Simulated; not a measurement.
# RuH (sextet): trial inputs and their diagnosis

3 inputs are run for RuH (sextet) as typed; the log has to tell whether the result can be used and what must change.

The runs use an electronic-structure code, Gaussian basis; the settings change from run to run.

20 further runs of the same task are left out: 1 for a known fault of the program, 7 that didn't finish, 12 set aside as unsound or not needed.

### Step 1. What is computed

The geometry is a PBE0/def2-TZVP stationary point (not a proven minimum) of the parent state, kept for this charge and spin. No spin-orbit coupling is included. Elements past krypton take def2 core potentials.

2 atoms, charge 0, spin multiplicity 6.

Atoms are counted from 1 here; the program's logs count them from 0.

Bond lengths: Ru1–H2 1.589 Å.

Coordinates:

```xyz
2
HRu
Ru    0.0000    0.0000    0.0000
H     0.0000    0.0000    1.5892
```

### Step 2. Input 1

in.yaml reads:

```yaml
crystal:
  periodic: [false, false, false]
  atoms:
    - {symbol: Ru, position_ang: [0.000000, 0.000000, 0.000000]}
    - {symbol: H, position_ang: [0.000000, 0.000000, 1.589200]}
basis:
  gaussian: {orbitals: def2-SVP}
magnetization: {spin_polarized: false, initial_magnetization: 5}
correlation: {method: ccsdt, electrons: outside_noble_gas}
nroots: 3
output: {forces: true}
```

Run with:

```
dft run in.yaml --threads 1 --pin off --events-out ev --progress --plain --max-ram 2393MiB
```

Log:

```text
Error: YAML parse error: error: line 10 column 1: unknown field `nroots`, expected one of crystal, accuracy, basis, kpoints, hamiltonian, magnetization, projection, total_charge, correlation, batch, efield, external_charges, scf, relax, neb, saddle, md, ramp, phonons, dielectric, real_time, elastic, magnetic_configurations, gw, evaluate, workflow, output, checkpoint, execution
  --> <input>:10:1
   |
 8 | magnetization: {spin_polarized: false, initial_magnetization: 5}
 9 | correlation: {method: ccsdt, electrons: outside_noble_gas}
10 | nroots: 3
   | ^ unknown field `nroots`, expected one of crystal, accuracy, basis, kpoints, hamiltonian, magnetization, projection, total_charge, correlation, batch, efield, external_charges, scf, relax, neb, saddle, md, ramp, phonons, dielectric, real_time, elastic, magnetic_configurations, gw, evaluate, workflow, output, checkpoint, execution
11 | output: {forces: true}
   |
```

Run time: 0.03 s. Hardware: 1 thread of Arm Neoverse V2, shared host.

What is wrong: The run was refused. The input holds a key that the program doesn't read here. Fix: remove it or spell it as the reference does.

### Step 3. Input 2

in.yaml reads:

```yaml
crystal:
  periodic: [false, false, false]
  atoms:
    - {symbol: Ru, position_ang: [0.000000, 0.000000, 0.000000]}
    - {symbol: H, position_ang: [0.000000, 0.000000, 1.589200]}
basis:
  gaussian: {orbitals: def2-mTZVP}
magnetization: {spin_polarized: true, initial_magnetization: 5}
correlation: {method: ccsd, electrons: all}
scf: {omitted_lower_state_checks: [cluster_reference]}
symmetry: c1
```

Launched as before.

Log:

```text
Error: YAML parse error: error: line 11 column 1: unknown field `symmetry`, expected one of crystal, accuracy, basis, kpoints, hamiltonian, magnetization, projection, total_charge, correlation, batch, efield, external_charges, scf, relax, neb, saddle, md, ramp, phonons, dielectric, real_time, elastic, magnetic_configurations, gw, evaluate, workflow, output, checkpoint, execution
  --> <input>:11:1
   |
 9 | correlation: {method: ccsd, electrons: all}
10 | scf: {omitted_lower_state_checks: [cluster_reference]}
11 | symmetry: c1
   | ^ unknown field `symmetry`, expected one of crystal, accuracy, basis, kpoints, hamiltonian, magnetization, projection, total_charge, correlation, batch, efield, external_charges, scf, relax, neb, saddle, md, ramp, phonons, dielectric, real_time, elastic, magnetic_configurations, gw, evaluate, workflow, output, checkpoint, execution
```

Run time: 0.03 s. Hardware: 1 thread of Arm Neoverse V2, shared host.

**Diagnosis.** The run was refused. The input holds a key that the program doesn't read here. Cure: remove it or spell it as the reference does.

### Step 4. Input 3

in.yaml reads:

```yaml
crystal:
  periodic: [false, false, false]
  atoms:
    - {symbol: Ru, position_ang: [0.000000, 0.000000, 0.000000]}
    - {symbol: H, position_ang: [0.000000, 0.000000, 1.589200]}
basis:
  gaussian: {orbitals: def2-SVP}
magnetization: {spin_polarized: false, initial_magnetization: 5}
correlation: {active_space: {ras: {orbitals: [2, 5, 25], electrons: 6, max_holes: 2, max_particles: 2}, fixed_orbitals: true}}
output: {forces: true}
```

Launched as before.

Log:

```text
Functional definition: HF
  name "HF"
  cite "Fock, Z. Phys. 61, 126 (1930) doi:10.1007/BF01340294"
  parent pbe
  exchange = exact_x
  correlation = 0
383 factors; integrals over basis functions are off by at most 1.2e-3 eV
mean field evaluation 1: about -2573.6897 eV, gradient 1.0e1 eV
mean field evaluation 2: about -2573.8220 eV, gradient 1.0e1 eV
mean field evaluation 4: about -2574.5391 eV, gradient 2.3e0 eV
mean field evaluation 8: about -2574.5870 eV, gradient 2.3e-1 eV
mean field evaluation 16: about -2574.6128 eV, gradient 7.9e-1 eV
mean field evaluation 32: about -2574.8793 eV, gradient 1.7e-2 eV
mean field evaluation 64: about -2574.0621 eV, gradient 3.7e-1 eV
mean field evaluation 96: about -2574.0640 eV, gradient 3.2e-6 eV
mean field evaluation 128: about -2574.7852 eV, gradient 4.1e-1 eV
mean field evaluation 160: about -2574.1129 eV, gradient 8.9e0 eV
mean field -2574.87925836 eV, -94.6250674289 hartree, gradient 2.2e-6 eV, S^2 8.750000; 16 other end points of the search recorded, 0 dependent functions left out
reference -2574.87925836 eV, -94.6250674289 hartree; 11, 6 occupied and 25, 30 virtual orbitals, 383 factors
Error: 6 electrons in 32 orbitals form no window around the highest filled level of the reference
```

It took 0.57 s on 1 thread of Arm Neoverse V2, shared host.

What is wrong: The run stopped with an error. The electron count of the restricted space is wrong. Cure: count the correlated electrons again.

### Step 5. How the runs ended

| input | level | ended | cause | time |
| --- | --- | --- | --- | --- |
| 1 | CCSDT on ROHF/def2-SVP | refused | the input holds a key that the program doesn't read here | 0.03 s |
| 2 | CCSD on UHF/def2-mTZVP | refused | the input holds a key that the program doesn't read here | 0.03 s |
| 3 | CISD/def2-SVP | stopped by an error | the electron count of the restricted space is wrong | 0.57 s |

2 refused, 1 stopped by an error.
